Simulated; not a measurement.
**CH₁₂BGaGeSi₂: a spread of methods and bases**

Aim: run CH₁₂BGaGeSi₂ under a spread of inputs, and see what each costs and gives.

The runs use an electronic-structure code, Gaussian basis; the settings change from run to run.

### 1 The relaxed structure

The structure was relaxed beforehand with PBE0-D4 in a triple-zeta def2 set.

SMILES `[SiH3][SiH2]B[CH]([GaH2])[GeH3]`, 18 atoms, charge 0, spin multiplicity 1.

Atoms are counted from 1 here; the program's logs count them from 0.

Bond lengths: Si1–Si2 2.348 Å, Si1–H7 1.486 Å, Si1–H8 1.539 Å, Si1–H9 1.485 Å, Si2–B3 2.030 Å, Si2–H10 1.489 Å, Si2–H11 1.491 Å, B3–C4 1.503 Å, B3–H12 1.201 Å, C4–Ga5 2.058 Å, C4–Ge6 1.948 Å, C4–H13 1.095 Å, Ga5–H14 1.571 Å, Ga5–H15 1.562 Å, Ge6–H16 1.539 Å, Ge6–H17 1.544 Å, Ge6–H18 1.540 Å. Angles: Si2–Si1–H7 117.3°, Si2–Si1–H8 107.3°, Si2–Si1–H9 115.9°, H7–Si1–H8 101.3°, H7–Si1–H9 109.6°, H8–Si1–H9 103.4°, Si1–Si2–B3 105.0°, Si1–Si2–H10 107.0°, Si1–Si2–H11 106.9°, B3–Si2–H10 114.9°, B3–Si2–H11 114.7°, H10–Si2–H11 107.7°, Si2–B3–C4 120.6°, Si2–B3–H12 118.1°, C4–B3–H12 120.8°, B3–C4–Ga5 90.7°, B3–C4–Ge6 122.5°, B3–C4–H13 116.9° and more.

### 2 PBE0/ANO-RCC-VTZP

This run has density fitting with cc-pVTZ-jkfit, a point charge of 0.50 e beside it, relativity set to scalar, the search for lower states set to full.

File in.yaml:

```yaml
crystal:
  periodic: [false, false, false]
  atoms:
    - {symbol: Si, position_ang: [0.529993, 1.592850, -1.321247]}
    - {symbol: Si, position_ang: [1.852201, 0.680639, 0.390980]}
    - {symbol: B, position_ang: [1.038064, -1.139688, 0.770820]}
    - {symbol: C, position_ang: [-0.454197, -1.318843, 0.805034]}
    - {symbol: Ga, position_ang: [-0.531200, -1.285811, -1.251028]}
    - {symbol: Ge, position_ang: [-1.659975, 0.058920, 1.470494]}
    - {symbol: H, position_ang: [-0.135413, 2.893039, -1.047956]}
    - {symbol: H, position_ang: [-0.685041, 0.665934, -1.506068]}
    - {symbol: H, position_ang: [1.148425, 1.624368, -2.670670]}
    - {symbol: H, position_ang: [3.253734, 0.649150, -0.110195]}
    - {symbol: H, position_ang: [1.800553, 1.636299, 1.534714]}
    - {symbol: H, position_ang: [1.772622, -2.088432, 0.820878]}
    - {symbol: H, position_ang: [-0.827542, -2.316301, 1.058446]}
    - {symbol: H, position_ang: [0.783819, -1.438559, -2.096851]}
    - {symbol: H, position_ang: [-1.958545, -1.566058, -1.821399]}
    - {symbol: H, position_ang: [-1.815440, -0.072240, 2.995672]}
    - {symbol: H, position_ang: [-1.058273, 1.445805, 1.158900]}
    - {symbol: H, position_ang: [-3.053786, -0.021083, 0.819495]}
basis:
  gaussian: {orbitals: ANO-RCC-VTZP, fitting: {mean_field: cc-pVTZ-jkfit}, point_charges: [{charge: 0.50, position_ang: [6.694, 0.291, 0.995]}]}
hamiltonian: {xc: {name: PBE0}, pseudopotentials: {relativity: scalar}}
scf: {lower_state_search: full}
output: {forces: true}
```

Command:

```console
> dft run in.yaml --threads 2 --pin off --events-out ev --progress --plain --max-ram 32768MiB --backend cuda --devices 0, --max-vram 18GiB
```

Output:

```text
Functional definition: PBE0
  name "PBE0"
  cite "Adamo & Barone, J. Chem. Phys. 110, 6158 (1999) doi:10.1063/1.478522"
  cite "Perdew, Burke & Ernzerhof, Phys. Rev. Lett. 77, 3865 (1996) doi:10.1103/PhysRevLett.77.3865"
  parent pbe
  parameter a = 0.25
  parameter kappa = 0.804
  parameter beta = 0.06672455060314922
  exchange = (1 - a)*pbe_x(kappa = kappa, mu = beta*pi^2/3) + a*exact_x
  correlation = pbe_c(beta = beta)
1174 factors; integrals over basis functions are off by at most 5.0e-1 eV
mean field evaluation 1: about -127676.2197 eV, gradient 5.7e1 eV
mean field evaluation 2: about -127676.2158 eV, gradient 5.7e1 eV
mean field evaluation 4: about -127682.9636 eV, gradient 7.9e0 eV
mean field evaluation 8: about -127683.0987 eV, gradient 6.3e-2 eV
mean field evaluation 16: about -127683.0990 eV, gradient 4.5e-5 eV
mean field -127683.09898806 eV, -4692.2673410982 hartree, gradient 4.5e-5 eV, S^2 0.000000; 0 other end points of the search recorded, 0 dependent functions left out
the calculation of the forces begins
reference -127683.09905832 eV, -4692.2673436802 hartree; 57, 57 occupied and 325, 325 virtual orbitals, 1174 factors
Total energy: -127683.09905832 eV, -4692.2673436802 hartree
Relativity: scalar
Atom 0 at     0.529993     1.592850    -1.321247 Å, force    -0.086193     0.066752    -0.107946 eV/Å
Atom 1 at     1.852201     0.680639     0.390980 Å, force    -0.241317     0.025613     0.024698 eV/Å
Atom 2 at     1.038064    -1.139688     0.770820 Å, force    -0.039101    -0.097238     0.008341 eV/Å
Atom 3 at    -0.454197    -1.318843     0.805034 Å, force     0.075941     0.033111    -0.004242 eV/Å
Atom 4 at    -0.531200    -1.285811    -1.251028 Å, force    -0.081991    -0.146954    -0.171916 eV/Å
Atom 5 at    -1.659975     0.058920     1.470494 Å, force    -0.187813     0.079922     0.080583 eV/Å
Atom 6 at    -0.135413     2.893039    -1.047956 Å, force     0.036752    -0.005059     0.021332 eV/Å
Atom 7 at    -0.685041     0.665934    -1.506068 Å, force     0.056157     0.003602     0.026422 eV/Å
Atom 8 at     1.148425     1.624368    -2.670670 Å, force     0.026473    -0.000642     0.012530 eV/Å
Atom 9 at     3.253734     0.649150    -0.110195 Å, force     0.140634     0.002892     0.005917 eV/Å
Atom 10 at     1.800553     1.636299     1.534714 Å, force     0.080392     0.010090     0.005486 eV/Å
Atom 11 at     1.772622    -2.088432     0.820878 Å, force     0.003469     0.000589    -0.000343 eV/Å
Atom 12 at    -0.827542    -2.316301     1.058446 Å, force     0.018593     0.052154    -0.018935 eV/Å
Atom 13 at     0.783819    -1.438559    -2.096851 Å, force    -0.156501     0.032118     0.109258 eV/Å
Atom 14 at    -1.958545    -1.566058    -1.821399 Å, force     0.223236     0.056624     0.095355 eV/Å
Atom 15 at    -1.815440    -0.072240     2.995672 Å, force     0.036070     0.011653    -0.167401 eV/Å
Atom 16 at    -1.058273     1.445805     1.158900 Å, force    -0.037948    -0.131301     0.027278 eV/Å
Atom 17 at    -3.053786    -0.021083     0.819495 Å, force     0.170574     0.006960     0.064134 eV/Å
Dipole moment:    -0.353339     0.038640    -0.058699 e Å
```

It took 19 s on 1 × H100 (card shared with other runs) with 2 threads of AMD EPYC 7R13, shared host; peak host memory 1.5 GiB.

Largest force 0.249 eV/Å, dipole 1.73 D.

### 3 PBE/cc-pVTZ-DK

Options: multiplicity 3, D4 dispersion.

in.yaml, as its differences from that of step 2:

```diff
@@ -22,5 +22,4 @@
 basis:
-  gaussian: {orbitals: ANO-RCC-VTZP, fitting: {mean_field: cc-pVTZ-jkfit}, point_charges: [{charge: 0.50, position_ang: [6.694, 0.291, 0.995]}]}
-hamiltonian: {xc: {name: PBE0}, pseudopotentials: {relativity: scalar}}
-scf: {lower_state_search: full}
-output: {forces: true}
+  gaussian: {orbitals: cc-pVTZ-DK}
+magnetization: {spin_polarized: true, initial_magnetization: 2}
+hamiltonian: {xc: {name: PBE}, dispersion: d4}
```

Same command.

Output:

```text
Functional definition: PBE
  name "PBE"
  cite "Perdew, Burke & Ernzerhof, Phys. Rev. Lett. 77, 3865 (1996) doi:10.1103/PhysRevLett.77.3865"
  parent pbe
  parameter kappa = 0.804
  parameter beta = 0.06672455060314922
  exchange = pbe_x(kappa = kappa, mu = beta*pi^2/3)
  correlation = pbe_c(beta = beta)
2379 factors; their error is unknown
mean field evaluation 1: about -127654.4591 eV, gradient 6.4e1 eV
mean field evaluation 2: about -127440.4011 eV, gradient 1.6e2 eV
mean field evaluation 4: about -127660.2732 eV, gradient 4.2e1 eV
mean field evaluation 8: about -127675.0582 eV, gradient 3.1e0 eV
mean field evaluation 16: about -127675.0603 eV, gradient 1.3e-1 eV
mean field evaluation 32: about -127675.0605 eV, gradient 1.5e-4 eV
mean field evaluation 64: about -127675.0419 eV, gradient 3.9e-1 eV
mean field evaluation 96: about -127674.4255 eV, gradient 2.1e0 eV
mean field -127675.06050060 eV, -4691.9719321329 hartree, gradient 7.5e-6 eV, S^2 2.005338; 8 other end points of the search recorded, 0 dependent functions left out
reference -127675.06056475 eV, -4691.9719344902 hartree; 58, 56 occupied and 324, 326 virtual orbitals, 2379 factors
Total energy: -127675.70768021 eV, -4691.9957155446 hartree
Relativity: scalar
```

Run time: 36 s. Hardware: 1 × H100 (card shared with other runs) with 2 threads of AMD EPYC 7R13, shared host; peak host memory 1.2 GiB.

⟨S²⟩ 2.005.

### 4 PBE0-DH/aug-pcseg-2

Options: charge +1, multiplicity 2, atoms shaken by 0.15 Å.

File in.yaml:

```yaml
crystal:
  periodic: [false, false, false]
  atoms:
    - {symbol: Si, position_ang: [0.442143, 1.820125, -1.319278]}
    - {symbol: Si, position_ang: [2.267717, 0.783685, 0.345805]}
    - {symbol: B, position_ang: [1.139105, -1.276217, 0.663697]}
    - {symbol: C, position_ang: [-0.456200, -1.409426, 0.953461]}
    - {symbol: Ga, position_ang: [-0.870331, -1.303137, -1.194236]}
    - {symbol: Ge, position_ang: [-1.446650, 0.025454, 1.665093]}
    - {symbol: H, position_ang: [0.122500, 3.032581, -1.081145]}
    - {symbol: H, position_ang: [-0.453492, 0.843887, -1.400336]}
    - {symbol: H, position_ang: [1.278387, 1.695754, -2.591451]}
    - {symbol: H, position_ang: [3.186298, 0.762753, -0.152119]}
    - {symbol: H, position_ang: [1.456404, 1.674704, 1.440424]}
    - {symbol: H, position_ang: [1.938782, -2.265759, 1.040726]}
    - {symbol: H, position_ang: [-0.843048, -2.319126, 0.954155]}
    - {symbol: H, position_ang: [0.677959, -1.541625, -2.460607]}
    - {symbol: H, position_ang: [-2.185506, -1.605421, -1.630774]}
    - {symbol: H, position_ang: [-1.642185, -0.117488, 2.951742]}
    - {symbol: H, position_ang: [-1.083773, 1.593774, 1.261840]}
    - {symbol: H, position_ang: [-3.032547, 0.024884, 0.671345]}
basis:
  gaussian: {orbitals: aug-pcseg-2}
total_charge: 1
magnetization: {spin_polarized: true, initial_magnetization: 1}
hamiltonian: {xc: {name: PBE0-DH}}
output: {forces: true}
```

Same command.

Output:

```text
Functional definition: PBE0-DH
  name "PBE0-DH"
  cite "Brémond & Adamo, J. Chem. Phys. 135, 024106 (2011) doi:10.1063/1.3604569"
  cite "Perdew, Burke & Ernzerhof, Phys. Rev. Lett. 77, 3865 (1996) doi:10.1103/PhysRevLett.77.3865"
  parameter a = 1/2
  parameter c = 1/8
  exchange = (1 - a)*pbe_x + a*exact_x
  correlation = (1 - c)*pbe_c + c*(mp2_os + mp2_ss)
3547 factors; integrals over basis functions are off by at most 1.4e-3 eV
mean field evaluation 1: about -126496.2084 eV, gradient 5.0e1 eV
mean field evaluation 2: about -126496.3388 eV, gradient 5.0e1 eV
mean field evaluation 4: about -126508.3373 eV, gradient 1.4e1 eV
mean field evaluation 8: about -126509.8674 eV, gradient 1.0e0 eV
mean field evaluation 16: about -126509.9196 eV, gradient 7.1e-2 eV
mean field evaluation 32: about -126509.9208 eV, gradient 2.9e-4 eV
mean field evaluation 64: about -126497.0827 eV, gradient 4.8e1 eV
mean field -126509.92083157 eV, -4649.1538390560 hartree, gradient 8.6e-6 eV, S^2 0.765708; 6 other end points of the search recorded, 0 dependent functions left out
30 core orbitals not correlated: weight in the atoms' cores, before any rotation towards them, 1.000 or more for the frozen orbitals, at most 0.000 for the correlated occupied ones
reference -126509.92087273 eV, -4649.1538405687 hartree; 27, 26 occupied and 529, 530 virtual orbitals, 3547 factors
second order -30.97013224 eV of doubles, -0.00000000 eV of singles
the calculation of the forces begins
Total energy: -126513.79213926 eV, -4649.2961069896 hartree
Atom 0 at     0.442143     1.820125    -1.319278 Å, force     5.213408    -3.450613    -2.218101 eV/Å
Atom 1 at     2.267717     0.783685     0.345805 Å, force   -23.810113    -0.740509    11.534916 eV/Å
Atom 2 at     1.139105    -1.276217     0.663697 Å, force    -1.407600    -0.961105     1.608043 eV/Å
Atom 3 at    -0.456200    -1.409426     0.953461 Å, force     5.677335     4.888161    -3.495112 eV/Å
Atom 4 at    -0.870331    -1.303137    -1.194236 Å, force     4.721561    -0.444492    -0.043081 eV/Å
Atom 5 at    -1.446650     0.025454     1.665093 Å, force    -2.586062     2.606227    -7.657199 eV/Å
Atom 6 at     0.122500     3.032581    -1.081145 Å, force    -1.610603     5.343643     1.584558 eV/Å
Atom 7 at    -0.453492     0.843887    -1.400336 Å, force    -3.033824    -2.629186     0.082044 eV/Å
Atom 8 at     1.278387     1.695754    -2.591451 Å, force    -0.254840     0.103824     0.790136 eV/Å
Atom 9 at     3.186298     0.762753    -0.152119 Å, force    20.507186     0.239746   -10.194135 eV/Å
Atom 10 at     1.456404     1.674704     1.440424 Å, force     2.044903    -0.529711    -0.977073 eV/Å
Atom 11 at     1.938782    -2.265759     1.040726 Å, force    -0.954650     1.857139    -1.230665 eV/Å
Atom 12 at    -0.843048    -2.319126     0.954155 Å, force    -1.636805    -4.303852     0.961539 eV/Å
Atom 13 at     0.677959    -1.541625    -2.460607 Å, force    -1.986828     0.549916     1.842975 eV/Å
Atom 14 at    -2.185506    -1.605421    -1.630774 Å, force    -2.422289    -0.288948    -0.738780 eV/Å
Atom 15 at    -1.642185    -0.117488     2.951742 Å, force    -1.001172    -0.517563     6.119458 eV/Å
Atom 16 at    -1.083773     1.593774     1.261840 Å, force     0.300957    -1.645759     0.343347 eV/Å
Atom 17 at    -3.032547     0.024884     0.671345 Å, force     2.239438    -0.076917     1.687129 eV/Å
Dipole moment:     1.069903     0.748993    -0.089475 e Å
```

Wall time 90 s (1 × H100 (card shared with other runs) with 2 threads of AMD EPYC 7R13, shared host); peak host memory 7.8 GiB.

Largest force 26.467 eV/Å, ⟨S²⟩ 0.766.

### 5 wB97X/6-31G

Options: multiplicity 3, a point charge of 1.00 e beside it.

File in.yaml:

```yaml
crystal:
  periodic: [false, false, false]
  atoms:
    - {symbol: Si, position_ang: [0.529993, 1.592850, -1.321247]}
    - {symbol: Si, position_ang: [1.852201, 0.680639, 0.390980]}
    - {symbol: B, position_ang: [1.038064, -1.139688, 0.770820]}
    - {symbol: C, position_ang: [-0.454197, -1.318843, 0.805034]}
    - {symbol: Ga, position_ang: [-0.531200, -1.285811, -1.251028]}
    - {symbol: Ge, position_ang: [-1.659975, 0.058920, 1.470494]}
    - {symbol: H, position_ang: [-0.135413, 2.893039, -1.047956]}
    - {symbol: H, position_ang: [-0.685041, 0.665934, -1.506068]}
    - {symbol: H, position_ang: [1.148425, 1.624368, -2.670670]}
    - {symbol: H, position_ang: [3.253734, 0.649150, -0.110195]}
    - {symbol: H, position_ang: [1.800553, 1.636299, 1.534714]}
    - {symbol: H, position_ang: [1.772622, -2.088432, 0.820878]}
    - {symbol: H, position_ang: [-0.827542, -2.316301, 1.058446]}
    - {symbol: H, position_ang: [0.783819, -1.438559, -2.096851]}
    - {symbol: H, position_ang: [-1.958545, -1.566058, -1.821399]}
    - {symbol: H, position_ang: [-1.815440, -0.072240, 2.995672]}
    - {symbol: H, position_ang: [-1.058273, 1.445805, 1.158900]}
    - {symbol: H, position_ang: [-3.053786, -0.021083, 0.819495]}
basis:
  gaussian: {orbitals: 6-31G, point_charges: [{charge: 1.00, position_ang: [7.492, 0.203, -0.205]}]}
magnetization: {spin_polarized: true, initial_magnetization: 2}
hamiltonian: {xc: {name: wB97X}}
output: {forces: true}
```

Command:

```console
> dft run in.yaml --threads 2 --pin off --events-out ev --progress --plain --max-ram 32768MiB --backend cpu
```

Output:

```text
Functional definition: wB97X
  name "wB97X"
  cite "Chai & Head-Gordon, J. Chem. Phys. 128, 084106 (2008) doi:10.1063/1.2834918"
  cite "Becke, J. Chem. Phys. 107, 8554 (1997) doi:10.1063/1.475007"
  parameter omega = 0.3/bohr
  parameter cx = 0.157706
  parameter cx1 = 0.726479
  parameter cx2 = 1.04760
  parameter cx3 = -5.70635
  parameter cx4 = 13.2794
  parameter css1 = -4.33879
  parameter css2 = 18.2308
  parameter css3 = -31.7430
  parameter css4 = 17.2901
  parameter cos1 = 2.37031
  parameter cos2 = -11.3995
  parameter cos3 = 6.58405
  parameter cos4 = -3.78132
  # The coefficients of nought are those of the uniform gas.
  exchange = spin_sum(e_x_unif_sr(omega)*poly(b97_u_x, 1 - cx, cx1, cx2, cx3, cx4)) + cx*exact_x_sr(omega)
      + exact_x_lr(omega)
  correlation = spin_sum(e_c_pw_same_spin*poly(b97_u_same, 1, css1, css2, css3, css4))
      + integral(e_c_pw_opposite_spin*poly(b97_u_opposite, 1, cos1, cos2, cos3, cos4))
1417 factors; integrals over basis functions are off by at most 5.6e-4 eV
486 factors; integrals over basis functions are off by at most 2.7e-6 eV
mean field evaluation 1: about -126530.1789 eV, gradient 2.8e1 eV
mean field evaluation 2: about -126530.9562 eV, gradient 2.6e1 eV
mean field evaluation 4: about -126534.3209 eV, gradient 1.0e0 eV
mean field evaluation 8: about -126534.4458 eV, gradient 1.7e-1 eV
mean field evaluation 16: about -126534.4486 eV, gradient 8.6e-3 eV
mean field evaluation 32: about -126534.4487 eV, gradient 3.1e-4 eV
mean field -126534.44867095 eV, -4650.0552205275 hartree, gradient 8.3e-7 eV, S^2 2.006826; 4 other end points of the search recorded, 0 dependent functions left out
the calculation of the forces begins
reference -126534.44862027 eV, -4650.0552186653 hartree; 58, 56 occupied and 68, 70 virtual orbitals, 1417 factors
Total energy: -126534.44862027 eV, -4650.0552186653 hartree
Atom 0 at     0.529993     1.592850    -1.321247 Å, force    -0.946282     0.026399    -0.585164 eV/Å
Atom 1 at     1.852201     0.680639     0.390980 Å, force     0.566195     0.223064     0.251245 eV/Å
Atom 2 at     1.038064    -1.139688     0.770820 Å, force    -0.425887    -1.285607     1.258511 eV/Å
Atom 3 at    -0.454197    -1.318843     0.805034 Å, force    -0.665802     1.150990    -2.217793 eV/Å
Atom 4 at    -0.531200    -1.285811    -1.251028 Å, force    -0.627141    -0.895639     0.350507 eV/Å
Atom 5 at    -1.659975     0.058920     1.470494 Å, force    -0.285985    -0.363808     0.503743 eV/Å
Atom 6 at    -0.135413     2.893039    -1.047956 Å, force     0.074045     0.195827     0.192113 eV/Å
Atom 7 at    -0.685041     0.665934    -1.506068 Å, force     0.196337     0.304938     0.068294 eV/Å
Atom 8 at     1.148425     1.624368    -2.670670 Å, force     0.292052    -0.052545    -0.078870 eV/Å
Atom 9 at     3.253734     0.649150    -0.110195 Å, force     0.436219    -0.171448     0.022012 eV/Å
Atom 10 at     1.800553     1.636299     1.534714 Å, force     0.051662     0.181388     0.260619 eV/Å
Atom 11 at     1.772622    -2.088432     0.820878 Å, force     1.247725     0.516042    -0.284802 eV/Å
Atom 12 at    -0.827542    -2.316301     1.058446 Å, force     0.169251    -0.000305     0.578347 eV/Å
Atom 13 at     0.783819    -1.438559    -2.096851 Å, force    -0.104508     0.032179     0.000518 eV/Å
Atom 14 at    -1.958545    -1.566058    -1.821399 Å, force    -0.092853     0.069477    -0.272151 eV/Å
Atom 15 at    -1.815440    -0.072240     2.995672 Å, force    -0.015288     0.091527     0.021477 eV/Å
Atom 16 at    -1.058273     1.445805     1.158900 Å, force     0.073309    -0.002027    -0.036457 eV/Å
Atom 17 at    -3.053786    -0.021083     0.819495 Å, force     0.088868    -0.000514    -0.040465 eV/Å
Dipole moment:    -0.190872     0.349055    -0.072545 e Å
```

Run time: 98 s. Hardware: 2 threads of AMD EPYC 7R13, shared host; peak memory 1.1 GiB.

Largest force 2.586 eV/Å, dipole 1.94 D, ⟨S²⟩ 2.007.

### 6 B97/def2-TZVPD

Set apart from the defaults: a grid of angular degree 47.

in.yaml, as its differences from that of step 5:

```diff
@@ -22,5 +22,3 @@
 basis:
-  gaussian: {orbitals: 6-31G, point_charges: [{charge: 1.00, position_ang: [7.492, 0.203, -0.205]}]}
-magnetization: {spin_polarized: true, initial_magnetization: 2}
-hamiltonian: {xc: {name: wB97X}}
-output: {forces: true}
+  gaussian: {orbitals: def2-TZVPD, final_grid: {core_spheres: 20, valence_spheres: 16, degree: 47}}
+hamiltonian: {xc: {name: B97}}
```

Command:

```console
> dft run in.yaml --threads 2 --pin off --events-out ev --progress --plain --max-ram 32768MiB --backend cuda --devices 0, --max-vram 18GiB
```

Output:

```text
Functional definition: B97
  name "B97"
  cite "Becke, J. Chem. Phys. 107, 8554 (1997) doi:10.1063/1.475007"
  parameter cx = 0.1943
  parameter cx0 = 0.8094
  parameter cx1 = 0.5073
  parameter cx2 = 0.7481
  parameter css0 = 0.1737
  parameter css1 = 2.3487
  parameter css2 = -2.4868
  parameter cos0 = 0.9454
  parameter cos1 = 0.7471
  parameter cos2 = -4.5961
  exchange = spin_sum(e_x_unif_s*poly(b97_u_x, cx0, cx1, cx2)) + cx*exact_x
  correlation = spin_sum(e_c_pw_same_spin*poly(b97_u_same, css0, css1, css2))
      + integral(e_c_pw_opposite_spin*poly(b97_u_opposite, cos0, cos1, cos2))
2362 factors; their error is unknown
mean field evaluation 1: about -126543.3936 eV, gradient 6.5e1 eV
mean field evaluation 2: about -126526.6106 eV, gradient 9.9e1 eV
mean field evaluation 4: about -126552.3199 eV, gradient 7.0e0 eV
mean field evaluation 8: about -126552.4046 eV, gradient 3.6e-1 eV
mean field evaluation 16: about -126552.7019 eV, gradient 4.3e-4 eV
mean field -126552.70194554 eV, -4650.7260159962 hartree, gradient 6.7e-5 eV, S^2 0.000000; 0 other end points of the search recorded, 0 dependent functions left out
reference -126552.70199418 eV, -4650.7260177838 hartree; 57, 57 occupied and 319, 319 virtual orbitals, 2362 factors
Total energy: -126552.70199418 eV, -4650.7260177838 hartree
```

It took 14 s on 1 × H100 (card shared with other runs) with 2 threads of AMD EPYC 7R13, shared host.

(Continued in part 2 of 2.)
